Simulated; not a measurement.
# CdTe: a line through an energy map

Aim: follow the energy of CdTe (P6_3mc, No. 186; 4 atoms in the cell) along one coordinate, lattice constant a (and b), with the other held at lattice constant c = 8.12 Å.

Program: an electronic-structure code. Level of theory: DFT PBEsol, scalar-relativistic, plane waves, PAW. These are calculated values, not measurements.

1 further run of the same task is left out (set aside as unsound or not needed).

## (1) The starting structure

The structure is hexagonal, space group P6_3mc (No. 186). The conventional cell has a = 4.585 Å, b = 4.585 Å, c = 7.519 Å, α = 90.00°, β = 90.00°, γ = 120.00°. Around Cd (site symmetry 3m) lie 4 Te at 2.81 to 2.82 Å. Around Te (site symmetry 3m) lie 4 Cd at 2.81 to 2.82 Å.

Coordinates:

```xyz
4
Lattice="4.5847 0.0000 0.0000 -2.2924 3.9705 0.0000 0.0000 0.0000 7.5193" Properties=species:S:1:pos:R:3 pbc="T T T"
Cd    0.0000    2.6470    0.0021
Cd    2.2924    1.3235    3.7618
Te    0.0000    2.6470    2.8176
Te    2.2924    1.3235    6.5773
```

It goes back to an entry of the Materials Project, which need not be the stable form.

It is the result of an earlier relaxation at this level (volume 34.22 Å³/atom; gap on the mesh: 0.68 eV).

## (2) The scan

The energy is mapped over the lattice constants a and c of the conventional cell.

The axes are (1) lattice constant a (and b): 5 values from 4.356 to 4.814 Å; (2) lattice constant c: 5 values from 6.92 to 8.12 Å.

Nothing else is relaxed (fractional coordinates fixed). Energies count from the relaxed crystal. Points are written as (first, second).

## (3) Point (4.356 Å, 8.12 Å)

File input.yaml:

```yaml
crystal:
  lattice:
    - [4.3555, 0.0, 0.0]
    - [-2.17775, 3.7719736462, 0.0]
    - [0.0, 0.0, 8.1209]
  atoms:
    - { symbol: Cd, position: [0.3333333333, 0.6666666667, 0.000282962] }
    - { symbol: Cd, position: [0.6666666667, 0.3333333333, 0.500282962] }
    - { symbol: Te, position: [0.3333333333, 0.6666666667, 0.374717038] }
    - { symbol: Te, position: [0.6666666667, 0.3333333333, 0.874717038] }
basis:
  ecutwfc: 420
kpoints:
  mp_grid: { grid: [9, 9, 4] }
hamiltonian:
  xc: pbesol
  pseudopotentials: { kind: paw, paw: { folder: soft_1 } }
scf:
  occupations: { method: gaussian, width: 0.05 }
output:
  forces: true
  stress: true
  eigenvalues: true
```

Started as:

```bash
dft run input.yaml --threads 1 --pin off --max-ram 2048MiB --backend cpu --events-out ev --progress --plain --runs-dir out
```

What it wrote, shortened:

```text
Warning: <dir> the record states the generating functional pbe (its physics header spells it `PBE`), which answers neither for hamiltonian.xc's functional nor for the pbesol family's — results may be inconsistent (PPs are generated against a specific XC)
[...]
Warning: RAYON_NUM_THREADS=1 ignored (pool sized by the plan → 1); use --threads N
[...]
Pseudopotentials: kind: paw
Pseudopotential: Cd, paw, valence charge 20, recommended cutoff 420 eV (normal), <dir>
Pseudopotential: Te, paw, valence charge 16, recommended cutoff 420 eV (normal), <dir>
Functional definition: PBEsol
[...]
Crystal: 4 atoms, lattice volume = 133.417 Å³
Basis set: ecut = 420 eV, 2637 PW (Γ), exchange–correlation on 60×60×120 points (8 copies of the dense FFT grid, shifted against one another)
Bands: 44, of which v1, the nominal top of the filled ones, is band 36 counted from 1 (35 counted from 0)
Symmetry: 12 space group operations
Space group: P63mc (ITA 186), of the structure as read, at distance tolerance 5.1e-5 Å
k-points: 36 of 324 (time reversal used)
[...]
SCF iter   1: F=—  HF=-30172.723680 eV  |F-HF|=—  |Δ(HF+E_count)|=         —  Δρ=2.00e-2  dr2=4.01e-1  ethr=3.10e-3  ⟨swp⟩=8.8  Hψ=6954  notcnv=0  defer=7
[...]
SCF iter   8: F=-30172.639750 eV  HF=-30172.639750 eV  |F-HF|=7.65e-8  |Δ(HF+E_count)|=   2.08e-6  Δρ=3.74e-6  dr2=2.55e-8  ethr=1.39e-10  ⟨swp⟩=12.7  Hψ=7662  notcnv=0
[...]
SCF converged after 8 iterations
Free energy (F): -30172.639750 eV
[...]
E sigma→0 (E₀):  -30172.639750 eV
Fermi energy:    8.064834 eV
[...]
--- Forces (eV/Å), atoms counted from 1 ---
  atom   1  Cd     0.00000000    -0.00000000     0.63707781
  atom   2  Cd     0.00000000     0.00000000     0.63707781
  atom   3  Te     0.00000000    -0.00000000    -0.63706902
  atom   4  Te     0.00000000     0.00000000    -0.63706902
[...]
--- Stress (GPa, compression-positive) ---
        5.161425       0.000000       0.000000
        0.000000       5.161425      -0.000000
        0.000000      -0.000000      -3.547195
  P = ⅓ Tr σ = 2.2586 GPa (22.586 kbar)
--- Band table (eV; the first three rows and the last of 36) ---
[...]
```

Run time: 40 s. Hardware: 1 thread of Arm Neoverse N1, shared host; peak memory 0.42 GiB.

On the map this point reads 86 meV/atom.

## (4) Changing settings: lower_state_search off, ecutwfc left out

input.yaml: that of step 3 with these lines changed.

```diff
@@ -10,4 +10,2 @@
     - { symbol: Te, position: [0.6666666667, 0.3333333333, 0.874717038] }
-basis:
-  ecutwfc: 420
 kpoints:
@@ -19,5 +17,6 @@
   occupations: { method: gaussian, width: 0.05 }
+  lower_state_search: "off"
 output:
   forces: true
+  eigenvalues: true
   stress: true
-  eigenvalues: true
```

Started as:

```bash
dft run input.yaml --threads 1 --pin off --max-ram 2048MiB --backend cpu --events-out ev --progress --plain --runs-dir out
```

What it wrote, shortened:

```text
Warning: <dir> the record states the generating functional pbe (its physics header spells it `PBE`), which answers neither for hamiltonian.xc's functional nor for the pbesol family's — results may be inconsistent (PPs are generated against a specific XC)
[...]
Warning: RAYON_NUM_THREADS=1 ignored (pool sized by the plan → 1); use --threads N
[...]
[... 4 set-up lines as earlier in the session ...]
[...]
Crystal: 4 atoms, lattice volume = 133.417 Å³
Basis set: ecut = 420 eV, 2637 PW (Γ), exchange–correlation on 60×60×120 points (8 copies of the dense FFT grid, shifted against one another)
Bands: 44, of which v1, the nominal top of the filled ones, is band 36 counted from 1 (35 counted from 0)
[... 2 set-up lines as earlier in the session ...]
k-points: 36 of 324 (time reversal used)
[...]
SCF iter   1: F=—  HF=-30172.723680 eV  |F-HF|=—  |Δ(HF+E_count)|=         —  Δρ=2.00e-2  dr2=4.01e-1  ethr=3.10e-3  ⟨swp⟩=8.8  Hψ=6954  notcnv=0  defer=7
[...]
SCF iter   8: F=-30172.639750 eV  HF=-30172.639750 eV  |F-HF|=7.65e-8  |Δ(HF+E_count)|=   2.08e-6  Δρ=3.74e-6  dr2=2.55e-8  ethr=1.39e-10  ⟨swp⟩=12.7  Hψ=7662  notcnv=0
[...]
SCF converged after 8 iterations
Free energy (F): -30172.639750 eV
[...]
E sigma→0 (E₀):  -30172.639750 eV
Fermi energy:    8.064834 eV
[...]
--- Forces (eV/Å), atoms counted from 1 ---
  atom   1  Cd     0.00000000    -0.00000000     0.63707781
  atom   2  Cd     0.00000000     0.00000000     0.63707781
  atom   3  Te     0.00000000    -0.00000000    -0.63706902
  atom   4  Te     0.00000000     0.00000000    -0.63706902
[...]
--- Stress (GPa, compression-positive) ---
        5.161425       0.000000       0.000000
        0.000000       5.161425      -0.000000
        0.000000      -0.000000      -3.547195
  P = ⅓ Tr σ = 2.2586 GPa (22.586 kbar)
--- Band table (eV; the first three rows and the last of 36) ---
[...]
```

Run time: 39 s. Hardware: 1 thread of Arm Neoverse N1, shared host; peak memory 0.42 GiB.

| run | ending | energy change | pressure (GPa) | gap (eV) | force (eV/Å) | cycles | time |
| --- | --- | --- | --- | --- | --- | --- | --- |
| step 3 | converged | 0 | 2.3 | 0.51 | 0.64 | 8 | 40 s |
| variant | converged | 0.0 meV/atom | 2.3 | 0.51 | 0.64 | 8 | 39 s |

The changed input (search for lower states) leaves the energy the same to the digits printed.

## (5) Point (4.470 Å, 8.12 Å)

input.yaml: that of step 3 with these lines changed.

```diff
@@ -2,4 +2,4 @@
   lattice:
-    - [4.3555, 0.0, 0.0]
-    - [-2.17775, 3.7719736462, 0.0]
+    - [4.4701, 0.0, 0.0]
+    - [-2.23505, 3.8712201575, 0.0]
     - [0.0, 0.0, 8.1209]
```

Started as:

```bash
dft run input.yaml --threads 1 --pin off --max-ram 2048MiB --backend cpu --events-out ev --progress --plain --runs-dir out
```

What it wrote, shortened:

```text
Warning: <dir> the record states the generating functional pbe (its physics header spells it `PBE`), which answers neither for hamiltonian.xc's functional nor for the pbesol family's — results may be inconsistent (PPs are generated against a specific XC)
[...]
Warning: RAYON_NUM_THREADS=1 ignored (pool sized by the plan → 1); use --threads N
[...]
[... 4 set-up lines as earlier in the session ...]
[...]
Crystal: 4 atoms, lattice volume = 140.530 Å³
Basis set: ecut = 420 eV, 2769 PW (Γ), exchange–correlation on 60×60×120 points (8 copies of the dense FFT grid, shifted against one another)
Bands: 44, of which v1, the nominal top of the filled ones, is band 36 counted from 1 (35 counted from 0)
[... 1 set-up line as earlier in the session ...]
Space group: P63mc (ITA 186), of the structure as read, at distance tolerance 5.2e-5 Å
k-points: 36 of 324 (time reversal used)
[...]
SCF iter   1: F=—  HF=-30172.874450 eV  |F-HF|=—  |Δ(HF+E_count)|=         —  Δρ=1.99e-2  dr2=4.10e-1  ethr=3.10e-3  ⟨swp⟩=8.7  Hψ=6920  notcnv=0  defer=7
[...]
SCF iter   8: F=-30172.784727 eV  HF=-30172.784727 eV  |F-HF|=7.30e-8  |Δ(HF+E_count)|=   2.14e-6  Δρ=3.67e-6  dr2=2.42e-8  ethr=1.39e-10  ⟨swp⟩=12.9  Hψ=7690  notcnv=0
[...]
SCF converged after 8 iterations
Free energy (F): -30172.784727 eV
[...]
E sigma→0 (E₀):  -30172.784727 eV
Fermi energy:    7.263200 eV
[...]
--- Forces (eV/Å), atoms counted from 1 ---
  atom   1  Cd     0.00000000     0.00000000     0.36546390
  atom   2  Cd     0.00000000    -0.00000000     0.36546390
  atom   3  Te    -0.00000000     0.00000000    -0.36544657
  atom   4  Te    -0.00000000    -0.00000000    -0.36544657
[...]
--- Stress (GPa, compression-positive) ---
        1.561714       0.000000      -0.000000
        0.000000       1.561714       0.000000
       -0.000000       0.000000      -4.288791
  P = ⅓ Tr σ = -0.3885 GPa (-3.885 kbar)
--- Band table (eV; the first three rows and the last of 36) ---
[...]
```

It took 41 s on 1 thread of Arm Neoverse N1, shared host; peak memory 0.43 GiB.

On the map this point reads 50 meV/atom.

## (6) Grid point (4.585 Å, 8.12 Å)

input.yaml: that of step 5 with these lines changed.

```diff
@@ -2,4 +2,4 @@
   lattice:
-    - [4.4701, 0.0, 0.0]
-    - [-2.23505, 3.8712201575, 0.0]
+    - [4.5847289034, 0.0, 0.0]
+    - [-2.2923644517, 3.9704916998, 0.0]
     - [0.0, 0.0, 8.1209]
```

Started as:

```bash
dft run input.yaml --threads 1 --pin off --max-ram 2048MiB --backend cpu --events-out ev --progress --plain --runs-dir out
```

What it wrote, shortened:

```text
Warning: <dir> the record states the generating functional pbe (its physics header spells it `PBE`), which answers neither for hamiltonian.xc's functional nor for the pbesol family's — results may be inconsistent (PPs are generated against a specific XC)
[...]
Warning: RAYON_NUM_THREADS=1 ignored (pool sized by the plan → 1); use --threads N
[...]
[... 4 set-up lines as earlier in the session ...]
[...]
Crystal: 4 atoms, lattice volume = 147.830 Å³
Basis set: ecut = 420 eV, 2925 PW (Γ), exchange–correlation on 64×64×120 points (8 copies of the dense FFT grid, shifted against one another)
Bands: 44, of which v1, the nominal top of the filled ones, is band 36 counted from 1 (35 counted from 0)
[... 1 set-up line as earlier in the session ...]
Space group: P63mc (ITA 186), of the structure as read, at distance tolerance 5.3e-5 Å
k-points: 36 of 324 (time reversal used)
[...]
SCF iter   1: F=—  HF=-30172.888024 eV  |F-HF|=—  |Δ(HF+E_count)|=         —  Δρ=1.97e-2  dr2=4.21e-1  ethr=3.10e-3  ⟨swp⟩=8.6  Hψ=6885  notcnv=0  defer=10
[...]
SCF iter   8: F=-30172.791917 eV  HF=-30172.791917 eV  |F-HF|=7.67e-8  |Δ(HF+E_count)|=   2.49e-6  Δρ=3.51e-6  dr2=2.48e-8  ethr=1.39e-10  ⟨swp⟩=12.9  Hψ=7668  notcnv=0
[...]
SCF converged after 8 iterations
Free energy (F): -30172.791917 eV
[...]
E sigma→0 (E₀):  -30172.791917 eV
Fermi energy:    6.512388 eV
[...]
--- Forces (eV/Å), atoms counted from 1 ---
  atom   1  Cd    -0.00000000    -0.00000000     0.18165813
  atom   2  Cd    -0.00000000     0.00000000     0.18165813
  atom   3  Te     0.00000000    -0.00000000    -0.18163781
  atom   4  Te    -0.00000000     0.00000000    -0.18163781
[...]
--- Stress (GPa, compression-positive) ---
       -1.097741       0.000000      -0.000000
        0.000000      -1.097741       0.000000
       -0.000000       0.000000      -4.791941
  P = ⅓ Tr σ = -2.3291 GPa (-23.291 kbar)
--- Band table (eV; the first three rows and the last of 36) ---
[...]
```

Wall time 42 s (1 thread of Arm Neoverse N1, shared host); peak memory 0.44 GiB.

On the map this point reads 48 meV/atom.

## (7) The run at (4.699 Å, 8.12 Å)

input.yaml: that of step 6 with these lines changed.

```diff
@@ -2,4 +2,4 @@
   lattice:
-    - [4.5847289034, 0.0, 0.0]
-    - [-2.2923644517, 3.9704916998, 0.0]
+    - [4.6993, 0.0, 0.0]
+    - [-2.34965, 4.06971318, 0.0]
     - [0.0, 0.0, 8.1209]
@@ -23 +23,5 @@
   eigenvalues: true
+  write_density: true
+  write_potential: true
+  elf: true
+  volumetric_format: npy
```

Started as:

```bash
dft run input.yaml --threads 1 --pin off --max-ram 2048MiB --backend cpu --events-out ev --progress --plain --runs-dir out
```

What it wrote, shortened:

```text
Warning: <dir> the record states the generating functional pbe (its physics header spells it `PBE`), which answers neither for hamiltonian.xc's functional nor for the pbesol family's — results may be inconsistent (PPs are generated against a specific XC)
[...]
Warning: RAYON_NUM_THREADS=1 ignored (pool sized by the plan → 1); use --threads N
[...]
[... 4 set-up lines as earlier in the session ...]
[...]
Crystal: 4 atoms, lattice volume = 155.311 Å³
Basis set: ecut = 420 eV, 3045 PW (Γ), exchange–correlation on 64×64×120 points (8 copies of the dense FFT grid, shifted against one another)
Bands: 44, of which v1, the nominal top of the filled ones, is band 36 counted from 1 (35 counted from 0)
[... 1 set-up line as earlier in the session ...]
Space group: P63mc (ITA 186), of the structure as read, at distance tolerance 5.4e-5 Å
k-points: 36 of 324 (time reversal used)
[...]
SCF iter   1: F=—  HF=-30172.795914 eV  |F-HF|=—  |Δ(HF+E_count)|=         —  Δρ=1.95e-2  dr2=4.36e-1  ethr=3.10e-3  ⟨swp⟩=8.7  Hψ=6850  notcnv=0  defer=12
[...]
SCF iter   8: F=-30172.693005 eV  HF=-30172.693005 eV  |F-HF|=8.68e-8  |Δ(HF+E_count)|=   2.96e-6  Δρ=3.40e-6  dr2=2.65e-8  ethr=1.39e-10  ⟨swp⟩=18.0  Hψ=12828  notcnv=0
[...]
SCF converged after 8 iterations
Free energy (F): -30172.693005 eV
[...]
E sigma→0 (E₀):  -30172.693005 eV
Fermi energy:    5.813863 eV
[...]
--- Forces (eV/Å), atoms counted from 1 ---
  atom   1  Cd    -0.00000000    -0.00000000     0.06584558
  atom   2  Cd    -0.00000000     0.00000000     0.06584558
  atom   3  Te     0.00000000    -0.00000000    -0.06583428
  atom   4  Te     0.00000000     0.00000000    -0.06583428
[...]
--- Stress (GPa, compression-positive) ---
       -3.024827       0.000000       0.000000
        0.000000      -3.024827      -0.000000
        0.000000       0.000000      -5.125856
  P = ⅓ Tr σ = -3.7252 GPa (-37.252 kbar)
--- Band table (eV; the first three rows and the last of 36) ---
[...]
```

Wall time 58 s (1 thread of Arm Neoverse N1, shared host); peak memory 0.44 GiB.

Density in a lattice plane of the grid's cell (edges 4.70 and 8.12 Å, at 0.333 of the third edge), which holds Cd and Te.

Values in e/Å³, 12 rows by 6 columns:
```
 0.16  0.09  0.16  0.97 11.35  0.96
 0.12  0.04  0.12  0.95 11.45  0.94
 0.05  0.02  0.05  0.29  0.62  0.29
 0.03  0.01  0.03  0.12  0.24  0.12
 0.05  0.03  0.05  0.46  4.15  0.46
 0.12  0.09  0.12  2.03 25.53  2.01
 0.16  0.19  0.16  0.47  4.05  0.47
 0.12  0.18  0.12  0.09  0.13  0.09
 0.05  0.08  0.05  0.02  0.02  0.02
 0.03  0.04  0.03  0.02  0.01  0.02
 0.05  0.07  0.05  0.06  0.08  0.06
 0.12  0.12  0.12  0.28  0.52  0.28
```
Columns run along the first of these edges and rows up along the second, over one cell in 6 and 12 even steps from the bottom left corner. Atoms in the plane (fractional): Cd at (0.67, 0.50), Te at (0.67, 0.87).

ELF in the same plane.

Values, 12 rows by 6 columns:
```
0.49 0.15 0.49 0.44 0.05 0.44
0.54 0.08 0.54 0.44 0.04 0.44
0.32 0.02 0.32 0.68 0.58 0.68
0.08 0.01 0.08 0.26 0.27 0.26
0.13 0.12 0.13 0.24 0.39 0.24
0.26 0.49 0.26 0.33 0.96 0.33
0.49 0.65 0.49 0.22 0.39 0.22
0.54 0.64 0.53 0.16 0.17 0.16
0.32 0.50 0.32 0.06 0.03 0.06
0.08 0.15 0.08 0.02 0.02 0.02
0.13 0.15 0.13 0.31 0.43 0.31
0.26 0.17 0.26 0.67 0.51 0.67
```
Columns run along the first of these edges and rows up along the second, over one cell in 6 and 12 even steps from the bottom left corner. Atoms in the plane (fractional): Cd at (0.67, 0.50), Te at (0.67, 0.87).

Both are smooth fields of the valence electrons: close to the nuclei they are not physical.

The highest ELF values outside the cores: 0.72 on the Te–Cd line, 1.3 Å from Te; 0.71 beside Te, off the lines to its neighbours, 1.3 Å from Te.

On the map this point reads 73 meV/atom.

## (8) Point (4.814 Å, 8.12 Å)

input.yaml: that of step 7 with these lines changed.

```diff
@@ -2,4 +2,4 @@
   lattice:
-    - [4.6993, 0.0, 0.0]
-    - [-2.34965, 4.06971318, 0.0]
+    - [4.814, 0.0, 0.0]
+    - [-2.407, 4.1690462938, 0.0]
     - [0.0, 0.0, 8.1209]
@@ -23,5 +23 @@
   eigenvalues: true
-  write_density: true
-  write_potential: true
-  elf: true
-  volumetric_format: npy
```

Started as:

```bash
dft run input.yaml --threads 1 --pin off --max-ram 2048MiB --backend cpu --events-out ev --progress --plain --runs-dir out
```

What it wrote, shortened:

```text
Warning: <dir> the record states the generating functional pbe (its physics header spells it `PBE`), which answers neither for hamiltonian.xc's functional nor for the pbesol family's — results may be inconsistent (PPs are generated against a specific XC)
[...]
Warning: RAYON_NUM_THREADS=1 ignored (pool sized by the plan → 1); use --threads N
[...]
[... 4 set-up lines as earlier in the session ...]
[...]
Crystal: 4 atoms, lattice volume = 162.985 Å³
Basis set: ecut = 420 eV, 3159 PW (Γ), exchange–correlation on 72×72×120 points (8 copies of the dense FFT grid, shifted against one another)
Bands: 44, of which v1, the nominal top of the filled ones, is band 36 counted from 1 (35 counted from 0)
[... 1 set-up line as earlier in the session ...]
Space group: P63mc (ITA 186), of the structure as read, at distance tolerance 5.5e-5 Å
k-points: 36 of 324 (time reversal used)
[...]
SCF iter   1: F=—  HF=-30172.623701 eV  |F-HF|=—  |Δ(HF+E_count)|=         —  Δρ=1.94e-2  dr2=4.54e-1  ethr=3.10e-3  ⟨swp⟩=8.6  Hψ=6824  notcnv=0  defer=11
[...]
SCF iter   8: F=-30172.513415 eV  HF=-30172.513415 eV  |F-HF|=1.07e-7  |Δ(HF+E_count)|=   3.25e-6  Δρ=3.30e-6  dr2=2.88e-8  ethr=1.39e-10  ⟨swp⟩=12.9  Hψ=7685  notcnv=0
[...]
SCF converged after 8 iterations
Free energy (F): -30172.513415 eV
[...]
E sigma→0 (E₀):  -30172.513414 eV
Entropy (-TS):   -0.000003 eV (-0.001 meV/atom)
Fermi energy:    5.165812 eV
[...]
--- Forces (eV/Å), atoms counted from 1 ---
  atom   1  Cd     0.00000000    -0.00000000     0.00223838
  atom   2  Cd    -0.00000000     0.00000000     0.00223838
  atom   3  Te     0.00000000    -0.00000000    -0.00222297
  atom   4  Te     0.00000000     0.00000000    -0.00222297
[...]
--- Stress (GPa, compression-positive) ---
       -4.386092       0.000000       0.000000
        0.000000      -4.386092      -0.000000
        0.000000       0.000000      -5.339994
  P = ⅓ Tr σ = -4.7041 GPa (-47.041 kbar)
--- Band table (eV; the first three rows and the last of 36) ---
[...]
```

It took 36 s on 1 thread of Arm Neoverse N1, shared host; peak memory 0.47 GiB.

Energy on the map's scale: 118 meV/atom.

## (9) What came out

```
lattice constant a (and b) (Å)  step  energy (meV/atom)  slope (meV/atom per Å)  pressure (GPa)  band gap on the k-mesh (eV)  largest force on an atom (eV/Å)
                         4.356     3                 86                    −493             2.3                         0.51                             0.64
                         4.470     5                 50                    −153            −0.4                         0.49                             0.36
                         4.585     6                 48                     110            −2.3                         0.42                             0.18
                         4.699     7                 73                     312            −3.7                         0.32                             0.07
                         4.814     8                118                     463            −4.7                         0.21                             0.00
```

Energies count from the relaxed crystal. Slopes come from the forces (and the stress, where the cell changes), not from differences of energies.

| run | outcome |
| --- | --- |
| step 4, run with lower_state_search off, ecutwfc left out (against step 3) | 0.0 meV/atom |

Along the line the energy is lowest at 4.585 Å, 48 meV/atom from the zero. Energies and slopes round the minimum, fitted together, put the minimum at 4.5331 Å, with a curvature of about 2300 meV/atom per Å². The highest point computed, at 4.814 Å, lies 70 meV/atom above the lowest. This is one cut through a surface in two coordinates; the map's lowest point lies off it. A rigid map gives upper bounds: relaxing the other coordinates can only lower a point. These runs have no spin-orbit coupling; with Te it would split and shift bands.

These are semilocal Kohn-Sham gaps, which aren't the measured quantity. Such gaps usually fall short of the measured ones; spin-orbit coupling, left out here, narrows gaps with Te, so the two errors partly cancel.
